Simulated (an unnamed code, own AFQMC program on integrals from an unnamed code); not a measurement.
# CHBrN (doublet): AFQMC on the coupled-cluster ladder at distance Br1–H2 along a hydrogen transfer = 1.659 Å, cc-pVTZ

How near does AFQMC come to the top of the ladder for CHBrN (doublet)?

Method: cc-pVTZ, frozen cores; program: unnamed code, Gaussian basis, and an in-house AFQMC program on its integrals; all values are calculated.

Plan: PBE (unrestricted); r2SCAN (unrestricted); CCSD(T) on UHF; PBE0 (unrestricted); B3LYP (unrestricted); wB97M-V (unrestricted); B2PLYP (unrestricted); Phaseless AFQMC, CISD trial on UHF.

8 further runs of the same task are left out: 1 that didn't finish, 7 set aside as unsound or not needed.

## Step 1: What is computed

The geometry derives from fragments relaxed apart (PBE0/def2-TZVP) and kept rigid, so it is no stationary point. A hydrogen atom is moved between rigid fragments. No spin-orbit coupling is included. The filled d shell of Br may be among the frozen orbitals whatever the setting's name suggests; the logs give the count.

4 atoms, charge 0, spin multiplicity 2.

Atoms are counted from 1 here; the program's logs count them from 0.

Bond lengths: Br1–H2 1.659 Å, H2–C4 1.185 Å, N3–C4 1.160 Å. Angles: Br1–H2–C4 180.0°, H2–C4–N3 180.0°.

## Step 2: PBE (unrestricted)

in.yaml reads:

```yaml
crystal:
  periodic: [false, false, false]
  atoms:
    - {symbol: Br, position_ang: [0.000000, 0.000000, -2.126771]}
    - {symbol: H, position_ang: [0.000000, 0.000000, -0.467771]}
    - {symbol: N, position_ang: [0.000000, 0.000000, 1.877313]}
    - {symbol: C, position_ang: [0.000000, 0.000000, 0.717229]}
basis:
  gaussian: {orbitals: cc-pVTZ}
magnetization: {spin_polarized: true, initial_magnetization: 1}
hamiltonian: {xc: {name: PBE}}
output: {orbitals: {seedname: orbitals}}
```

Command:

```console
$ dft run in.yaml --threads 1 --pin off --events-out ev --progress --plain --max-ram 8192MiB --backend cpu
```

The program printed:

```text
Functional definition: PBE
  name "PBE"
  cite "Perdew, Burke & Ernzerhof, Phys. Rev. Lett. 77, 3865 (1996) doi:10.1103/PhysRevLett.77.3865"
  parent pbe
  parameter kappa = 0.804
  parameter beta = 0.06672455060314922
  exchange = pbe_x(kappa = kappa, mu = beta*pi^2/3)
  correlation = pbe_c(beta = beta)
773 factors; their error is unknown
mean field evaluation 1: about -72568.4168 eV, gradient 3.7e1 eV
mean field evaluation 2: about -72525.8419 eV, gradient 8.8e1 eV
mean field evaluation 4: about -72573.7234 eV, gradient 1.2e1 eV
mean field evaluation 8: about -72575.2221 eV, gradient 7.7e-1 eV
mean field evaluation 16: about -72575.2151 eV, gradient 9.1e-4 eV
mean field evaluation 32: about -72574.7196 eV, gradient 1.2e-3 eV
mean field evaluation 64: about -72574.7713 eV, gradient 8.3e-1 eV
mean field -72575.21512990 eV, -2667.0899627761 hartree, gradient 1.2e-5 eV, S^2 0.752539; 5 other end points of the search recorded, 0 dependent functions left out
reference -72575.21515622 eV, -2667.0899637432 hartree; 25, 24 occupied and 92, 93 virtual orbitals, 773 factors
Total energy: -72575.21515622 eV, -2667.0899637432 hartree
```

Wall time 9.5 s (1 thread of AMD EPYC 7R13 (Zen 3), shared host); peak memory 2 GiB.

From the report: ⟨S²⟩ of the determinant 0.753 (pure doublet: 0.75).

## Step 3: r2SCAN (unrestricted)

in.yaml: that of step 2 with these lines changed.

```diff
@@ -10,3 +10,2 @@
 magnetization: {spin_polarized: true, initial_magnetization: 1}
-hamiltonian: {xc: {name: PBE}}
-output: {orbitals: {seedname: orbitals}}
+hamiltonian: {xc: {name: r2SCAN}}
```

The command is unchanged.

The program printed, shortened:

```text
Functional definition: r2SCAN
  name "r2SCAN"
  cite "Furness, Kaplan, Ning, Perdew & Sun, J. Phys. Chem. Lett. 11, 8208 (2020) doi:10.1021/acs.jpclett.0c02405"
  cite "Furness, Kaplan, Ning, Perdew & Sun, J. Phys. Chem. Lett. 11, 9248 (2020) doi:10.1021/acs.jpclett.0c03077"
  parent r2scan
[...]
773 factors; their error is unknown
[...]
mean field -72586.78384010 eV, -2667.5151050345 hartree, gradient 1.4e-5 eV, S^2 0.756170; 4 other end points of the search recorded, 0 dependent functions left out
reference -72586.78384811 eV, -2667.5151053288 hartree; 25, 24 occupied and 92, 93 virtual orbitals, 773 factors
Total energy: -72586.78384811 eV, -2667.5151053288 hartree
```

It took 17 s on 1 thread of AMD EPYC 7R13 (Zen 3), shared host; peak memory 2 GiB.

From the report: ⟨S²⟩ of the determinant 0.756 (pure doublet: 0.75).

## Step 4: CCSD(T) on UHF

in.yaml: that of step 3 with these lines changed.

```diff
@@ -10,2 +10,2 @@
 magnetization: {spin_polarized: true, initial_magnetization: 1}
-hamiltonian: {xc: {name: r2SCAN}}
+correlation: {method: ccsd_t, electrons: outside_noble_gas, hamiltonian_folder: ham}
```

Command:

```console
$ dft run in.yaml --threads 1 --pin off --events-out ev --progress --plain --max-ram 24576MiB --backend cuda --devices 0, --max-vram 18GiB
```

The program printed, shortened:

```text
Functional definition: HF
  name "HF"
  cite "Fock, Z. Phys. 61, 126 (1930) doi:10.1007/BF01340294"
  parent pbe
[...]
717 factors; integrals over basis functions are off by at most 1.3e-3 eV
[...]
mean field -72526.43614623 eV, -2665.2973681899 hartree, gradient 2.1e-6 eV, S^2 0.890209; 12 other end points of the search recorded, 0 dependent functions left out
determinant -72526.43614623 eV, -2665.2973681899 hartree, with singles and doubles -72540.60246662 eV, -2665.8179708618 hartree
determinant -72526.15679706 eV, -2665.2871022970 hartree, with singles and doubles -72540.23898756 eV, -2665.8046132528 hartree
determinant -72526.43614623 eV, -2665.2973681899 hartree, with singles and doubles -72540.53227360 eV, -2665.8153913161 hartree
determinant -72526.15679706 eV, -2665.2871022970 hartree, with singles and doubles -72540.15133069 eV, -2665.8013919223 hartree
16 core orbitals not correlated: weight in the atoms' cores, before any rotation towards them, 1.000 or more for the frozen orbitals, at most 0.000 for the correlated occupied ones
reference -72526.43614623 eV, -2665.2973681899 hartree; 9, 8 occupied and 92, 93 virtual orbitals, 717 factors
second order -13.24059646 eV of doubles, -0.00000000 eV of singles
cycle   1  -14.09612489 eV  change    2.5e-6 eV  update   2.1e-6
perturbative correction -0.69010436 eV, -0.0253608675 hartree
Total energy: -72541.22237548 eV, -2665.8407520923 hartree
```

It took 27 s on 1 × NVIDIA H100 80GB HBM3 with 1 thread of AMD EPYC 7R13 (Zen 3), shared host; peak host memory 2 GiB.

From the report: ⟨S²⟩ of the determinant 0.890 (pure doublet: 0.75); correlation -14.7862 eV; T1 0.034; largest double amplitude 0.07.

This run also writes the integrals to the folder ham.

## Step 5: PBE0 (unrestricted)

in.yaml: that of step 4 with these lines changed.

```diff
@@ -10,2 +10,3 @@
 magnetization: {spin_polarized: true, initial_magnetization: 1}
-correlation: {method: ccsd_t, electrons: outside_noble_gas, hamiltonian_folder: ham}
+hamiltonian: {xc: {name: PBE0}}
+output: {orbitals: {seedname: orbitals}}
```

Command:

```console
$ dft run in.yaml --threads 1 --pin off --events-out ev --progress --plain --max-ram 8192MiB --backend cpu
```

The program printed:

```text
Functional definition: PBE0
  name "PBE0"
  cite "Adamo & Barone, J. Chem. Phys. 110, 6158 (1999) doi:10.1063/1.478522"
  cite "Perdew, Burke & Ernzerhof, Phys. Rev. Lett. 77, 3865 (1996) doi:10.1103/PhysRevLett.77.3865"
  parent pbe
  parameter a = 0.25
  parameter kappa = 0.804
  parameter beta = 0.06672455060314922
  exchange = (1 - a)*pbe_x(kappa = kappa, mu = beta*pi^2/3) + a*exact_x
  correlation = pbe_c(beta = beta)
824 factors; their error is unknown
mean field evaluation 1: about -72572.3601 eV, gradient 3.1e1 eV
mean field evaluation 2: about -72548.0589 eV, gradient 6.8e1 eV
mean field evaluation 4: about -72576.4552 eV, gradient 6.5e0 eV
mean field evaluation 8: about -72576.7458 eV, gradient 1.3e-1 eV
mean field evaluation 16: about -72576.9714 eV, gradient 4.0e-4 eV
mean field evaluation 32: about -72577.4091 eV, gradient 1.2e-2 eV
mean field -72577.40910400 eV, -2667.1705898373 hartree, gradient 1.2e-5 eV, S^2 0.756634; 2 other end points of the search recorded, 0 dependent functions left out
reference -72577.40912378 eV, -2667.1705905641 hartree; 25, 24 occupied and 92, 93 virtual orbitals, 824 factors
Total energy: -72577.40912378 eV, -2667.1705905641 hartree
```

Wall time 12 s (1 thread of AMD EPYC 7R13 (Zen 3), shared host); peak memory 2 GiB.

From the report: ⟨S²⟩ of the determinant 0.757 (pure doublet: 0.75).

## Step 6: B3LYP (unrestricted)

in.yaml: that of step 5 with these lines changed.

```diff
@@ -10,3 +10,2 @@
 magnetization: {spin_polarized: true, initial_magnetization: 1}
-hamiltonian: {xc: {name: PBE0}}
-output: {orbitals: {seedname: orbitals}}
+hamiltonian: {xc: {name: B3LYP}}
```

Same command.

The program printed, shortened:

```text
Functional definition: B3LYP
  name "B3LYP"
  cite "Stephens, Devlin, Chabalowski & Frisch, J. Phys. Chem. 98, 11623 (1994) doi:10.1021/j100096a001"
  cite "Becke, Phys. Rev. A 38, 3098 (1988) doi:10.1103/PhysRevA.38.3098"
  cite "Lee, Yang & Parr, Phys. Rev. B 37, 785 (1988) doi:10.1103/PhysRevB.37.785"
  cite "Vosko, Wilk & Nusair, Can. J. Phys. 58, 1200 (1980) doi:10.1139/p80-159"
[...]
803 factors; their error is unknown
[...]
mean field -72589.54258101 eV, -2667.6164868929 hartree, gradient 1.0e-5 eV, S^2 0.754865; 3 other end points of the search recorded, 0 dependent functions left out
reference -72589.54278078 eV, -2667.6164942344 hartree; 25, 24 occupied and 92, 93 virtual orbitals, 803 factors
Total energy: -72589.54278078 eV, -2667.6164942344 hartree
```

Run time: 13 s. Hardware: 1 thread of AMD EPYC 7R13 (Zen 3), shared host; peak memory 2 GiB.

From the report: ⟨S²⟩ of the determinant 0.755 (pure doublet: 0.75).

## Step 7: wB97M-V (unrestricted)

in.yaml: that of step 6 with these lines changed.

```diff
@@ -10,2 +10,3 @@
 magnetization: {spin_polarized: true, initial_magnetization: 1}
-hamiltonian: {xc: {name: B3LYP}}
+hamiltonian: {xc: {name: wB97M-V}}
+output: {orbitals: {seedname: orbitals}}
```

Same command.

The program printed, shortened:

```text
Functional definition: wB97M-V
  name "wB97M-V"
  cite "Mardirossian & Head-Gordon, J. Chem. Phys. 144, 214110 (2016) doi:10.1063/1.4952647"
  cite "Becke, J. Chem. Phys. 107, 8554 (1997) doi:10.1063/1.475007"
  cite "Vydrov & Van Voorhis, J. Chem. Phys. 133, 244103 (2010) doi:10.1063/1.3521275"
  # Of w^i u^j: cxij and so on, Table III.
[...]
  gx(w, u) = 1 - cx + cx01*u + cx10*w
  gss(w, u) = css00 + css04*u^4 + css10*w + css20*w^2 + css43*w^4*u^3
  gos(w, u) = cos00 + cos10*w + (cos20 + cos21*u)*w^2 + (cos60 + cos61*u)*w^6
[...]
      + integral(e_c_pw_mod_opposite_spin*gos(b97_w_opposite, b97_u_opposite)) + vv10(b, c)
795 factors; their error is unknown
136 factors; integrals over basis functions are off by at most 5.1e-5 eV
[...]
mean field -72583.85033090 eV, -2667.4073005598 hartree, gradient 1.4e-5 eV, S^2 0.755365; 1 other end points of the search recorded, 0 dependent functions left out
reference -72583.85036156 eV, -2667.4073016865 hartree; 25, 24 occupied and 92, 93 virtual orbitals, 795 factors
Total energy: -72583.85036156 eV, -2667.4073016865 hartree
```

It took 30 s on 1 thread of AMD EPYC 7R13 (Zen 3), shared host; peak memory 2 GiB.

From the report: ⟨S²⟩ of the determinant 0.755 (pure doublet: 0.75).

## Step 8: B2PLYP (unrestricted)

in.yaml: that of step 7 with these lines changed.

```diff
@@ -10,3 +10,3 @@
 magnetization: {spin_polarized: true, initial_magnetization: 1}
-hamiltonian: {xc: {name: wB97M-V}}
-output: {orbitals: {seedname: orbitals}}
+hamiltonian: {xc: {name: B2PLYP}}
+correlation: {electrons: outside_noble_gas}
```

Same command.

The program printed, shortened:

```text
Functional definition: B2PLYP
  name "B2PLYP"
  cite "Grimme, J. Chem. Phys. 124, 034108 (2006) doi:10.1063/1.2148954"
  cite "Becke, Phys. Rev. A 38, 3098 (1988) doi:10.1103/PhysRevA.38.3098"
  cite "Lee, Yang & Parr, Phys. Rev. B 37, 785 (1988) doi:10.1103/PhysRevB.37.785"
[...]
717 factors; integrals over basis functions are off by at most 1.3e-3 eV
[...]
mean field -72570.81618148 eV, -2666.9283044035 hartree, gradient 1.5e-6 eV, S^2 0.764564; 8 other end points of the search recorded, 0 dependent functions left out
16 core orbitals not correlated: weight in the atoms' cores, before any rotation towards them, 1.000 or more for the frozen orbitals, at most 0.000 for the correlated occupied ones
reference -72570.81630892 eV, -2666.9283090867 hartree; 9, 8 occupied and 92, 93 virtual orbitals, 717 factors
second order -16.94689590 eV of doubles, -0.00000000 eV of singles
Total energy: -72575.39197081 eV, -2667.0964615598 hartree
```

Run time: 29 s. Hardware: 1 thread of AMD EPYC 7R13 (Zen 3), shared host; peak memory 2 GiB.

From the report: ⟨S²⟩ of the determinant 0.765 (pure doublet: 0.75).

## Step 9: Phaseless AFQMC, CISD trial on UHF

It reads the integrals that the CCSD(T) run on this determinant wrote.

Command:

```console
$ afqmc ham --method phaseless --trial cisd --walkers 1500 --populations 20 --least-time 60 --time-step 0.005 --steps-per-block 50 --equilibration-blocks 28 --max-blocks 4000 --target-error 0.00024 --factor-cut 1e-05 --start spin_pure --seed 966 --release-times 0.24,0.51,0.99,1.5 --release-step 0.03 --release-every 4 --taylor-order 6
```

The program printed:

```text
orbitals 101  electrons 9 8  factors 656 of 717
reference energy -2665.29736819 Eh
CCSD correlation -0.51802311 Eh in 14 cycles, weight of the determinant in the CISD state 0.7967
energy of the start -2665.795268 Eh
 block  time / (1/Eh)  mean weight  energy / Eh
     1     0.250  1.0003  -2665.797800
     2     0.500  0.9995  -2665.812021
     3     0.750  0.9993  -2665.823800
     4     1.000  1.0007  -2665.830764
     5     1.250  1.0006  -2665.830860
     6     1.500  1.0002  -2665.836344
     7     1.750  0.9989  -2665.834758
     8     2.000  1.0000  -2665.836131
     9     2.250  0.9994  -2665.839718
    10     2.500  1.0000  -2665.838739
    13     3.250  1.0005  -2665.846572
    17     4.250  0.9995  -2665.838186
    21     5.250  0.9996  -2665.844849
    25     6.250  1.0004  -2665.847069
    29     7.250  1.0005  -2665.852367
    33     8.250  1.0006  -2665.843601
    37     9.250  1.0006  -2665.843551
    41    10.250  1.0005  -2665.843035
    45    11.250  1.0001  -2665.842680
    49    12.250  1.0002  -2665.841978
    53    13.250  0.9998  -2665.842411
    57    14.250  1.0000  -2665.842184
    61    15.250  1.0012  -2665.844417
    65    16.250  0.9999  -2665.847403
    69    17.250  0.9995  -2665.840190
    73    18.250  1.0005  -2665.842642
    77    19.250  1.0008  -2665.842740
    81    20.250  0.9997  -2665.842009
    85    21.250  0.9989  -2665.846404
    89    22.250  1.0004  -2665.839030
    93    23.250  0.9998  -2665.840553
    97    24.250  0.9995  -2665.843463
   101    25.250  0.9994  -2665.840564
   105    26.250  1.0001  -2665.841508
   109    27.250  0.9999  -2665.839145
   113    28.250  1.0002  -2665.838441
   117    29.250  0.9995  -2665.843086
   121    30.250  1.0004  -2665.840555
   125    31.250  0.9997  -2665.841607
   129    32.250  1.0000  -2665.845098
   133    33.250  1.0007  -2665.843941
   137    34.250  1.0004  -2665.840194
   141    35.250  1.0004  -2665.842981
   145    36.250  0.9998  -2665.838358
   149    37.250  1.0009  -2665.841845
   153    38.250  1.0000  -2665.841095
   157    39.250  1.0003  -2665.840407
   161    40.250  1.0000  -2665.849096
   165    41.250  1.0008  -2665.842956
   169    42.250  0.9997  -2665.841670
   173    43.250  0.9988  -2665.845136
   177    44.250  0.9997  -2665.847461
   181    45.250  0.9998  -2665.840696
   185    46.250  1.0005  -2665.848414
   189    47.250  1.0001  -2665.841201
   193    48.250  1.0002  -2665.840879
error from the spread of 20 populations
released: time / (1/Eh)  energy / Eh  error  mean overlap
  0.24  -2665.842909  0.000432  0.9987
  0.51  -2665.842831  0.000444  0.9997
  0.99  -2665.843603  0.000483  0.9946
  1.50  -2665.844127  0.000569  0.9874
energy -2665.842352 +/- 0.000380 Eh
```

Energy -72541.2659 ± 0.0104 eV. Caveats: constraint bias not in the error; error above the target.

## Step 10: All levels side by side

On the UHF determinant, counted from CCSD(T) (a yardstick, not exact):

| level | energy (eV) | from CCSD(T) (meV) | statistical error (meV) |
| --- | --- | --- | --- |
| HF | -72526.4361 | +14786.2 |  |
| MP2 | -72539.6767 | +1545.6 |  |
| CCSD | -72540.5323 | +690.1 |  |
| CCSD(T) | -72541.2224 | 0.0 |  |
| Phaseless AFQMC, CISD trial, step 0.005, 1500 walkers | -72541.2659 | -43.5 | 10.4 |

The functionals' totals stand on their own zeros and serve differences with other points: PBE -72575.215 eV; r2SCAN -72586.784 eV; PBE0 -72577.409 eV; B3LYP -72589.543 eV; wB97M-V -72583.850 eV; B2PLYP -72575.392 eV.

## Step 11: Summary of results

```
                                       quantity             value
Phaseless AFQMC, CISD trial on UHF from CCSD(T)  -43.5 ± 10.4 meV
```

What this shows: On UHF the phaseless walk with the CISD trial lies -43.5 meV from CCSD(T), 4 times its error bar. Error bars are statistical and leave out the constraint, the time step and what remains of the start.
